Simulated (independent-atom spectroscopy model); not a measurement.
**Fe11MoC4: spectra and optical constants from atomic data**

Aim: from the formula and density of Fe11MoC4, work out its X-ray refractive index and its fluorescence spectrum.

The numbers are computed with independent-atom spectroscopy model (version 2): independent atoms, textbook formulas over atomic cross sections; no chemical shifts or fine structure; level and line energies, yields and scattering factors come from tables.

### Step 1. What is given

| Item | Value |
| --- | --- |
| formula | Fe11MoC4 |
| density | 8.048 g/cm³ (from a DFT-relaxed cell) |
| molar mass | 758.29 g/mol |
| atoms per volume | 102.3 per nm³ |

```
element  atoms (%)  mass (%)
     Fe       68.8      81.0
     Mo        6.2      12.7
      C       25.0       6.3
```

### Step 2. X-ray refractive index

Model: refractive index n = 1 - delta + i beta from Henke atomic scattering factors, independent atoms (rough under about 100 eV); 1/e length of the intensity, critical angle sqrt(2 delta) where beta is under 0.3 delta.

Given to the script:

```json
{
  "elements": ["Fe", "Mo", "C"],
  "counts": [11, 1, 4],
  "density": 8.048,
  "photon_energy": [183.3, 3470.0, 4030.0, 4510.8, 6560.0, 6930.3, 9251.7, 20600.0, 22162.9]
}
```

Units: density in g/cm³, photon_energy in eV.

Result record (digits trimmed):

```text
{
  "status": "converged",
  "delta": [0.022807, 0.00012617, 9.3289e-05, 7.4122e-05, 3.3505e-05, 2.8922e-05, 1.7957e-05, 3.6633e-06, 3.1756e-06],
  "beta": [0.011349, 1.0888e-05, 6.2919e-06, 4.1491e-06, 1.0308e-06, 8.3952e-07, 1.5706e-06, 1.0803e-07, 8.1884e-08],
  "attenuation_length [um]": [0.047428, 2.6115, 3.8911, 5.2717, 14.591, 16.958, 6.7899, 44.336, 54.367],
  "critical_angle [deg]": ["-", 0.91016, 0.78262, 0.69761, 0.46902, 0.43576, 0.34337, 0.15509, 0.14439],
  "electron_density [1/A^3]": 2.2497
}
```

The same by photon energy:

```
energy (eV)   λ (nm)         δ         β    β/δ  1/e length (μm)
     183.30    6.764    0.0228    0.0113   0.50           0.0474
     3470.0   0.3573  1.26e-04  1.09e-05  0.086             2.61
     4030.0   0.3077  9.33e-05  6.29e-06  0.067             3.89
     4510.8   0.2749  7.41e-05  4.15e-06  0.056             5.27
     6560.0   0.1890  3.35e-05  1.03e-06  0.031             14.6
     6930.3   0.1789  2.89e-05  8.40e-07  0.029             17.0
     9251.7   0.1340  1.80e-05  1.57e-06  0.087             6.79
      20600  0.06019  3.66e-06  1.08e-07  0.029             44.3
      22163  0.05594  3.18e-06  8.19e-08  0.026             54.4
```

### Step 3. XRF spectrum

Model: primary fluorescence of a thick sample under monochromatic X-rays (Sherman equation, cascade cross sections of xraylib); no secondary enhancement or detector response; lines over 1 keV and 0.3 percent, close pairs merged; depth is the 1/e depth of the way in and out.

Given to the script:

```json
{
  "elements": ["Fe", "Mo", "C"],
  "counts": [11, 1, 4],
  "density": 8.048,
  "photon_energy": 17.479,
  "incidence_angle": 30,
  "take_off_angle": 60
}
```

Units: density in g/cm³, photon_energy in keV, incidence_angle in degrees, take_off_angle in degrees.

Result record (digits trimmed):

```text
{
  "status": "converged",
  "line_element": ["Fe", "Fe"],
  "line_name": ["Ka1+2", "Kb1+3"],
  "line_energy [keV]": [6.3995, 7.058],
  "line_intensity [% of strongest]": [100.0, 15.727],
  "line_depth [um]": [7.1391, 8.3571]
}
```

Spectrum (XRF); heights are relative areas.

```
Fe Kα1+2 6.400       100 ################################
Fe Kβ1+3 7.058      15.7 #####
```
(% of the strongest)

### Step 4. Results

| quantity | value |
| --- | --- |
| δ, β at 22163 eV | 3.18e-06, 8.19e-08 |
| 1/e length at 22163 eV | 54.4 μm |
| critical angle there | 0.144° |
| strongest fluorescence line | Fe Kα1+2, 6.400 keV |
| depth of that line | 7.14 μm |

An edge falls between 6930 and 9252 eV, where β grows with energy instead of falling. In the fluorescence the strongest is Fe Kα1+2 at 6.400 keV; Fe gives 100 % of the summed signal with 69 % of the atoms. Mo and C show nothing within the model's range and threshold. Independent atoms give no chemical shifts, near-edge structure or detector effects.
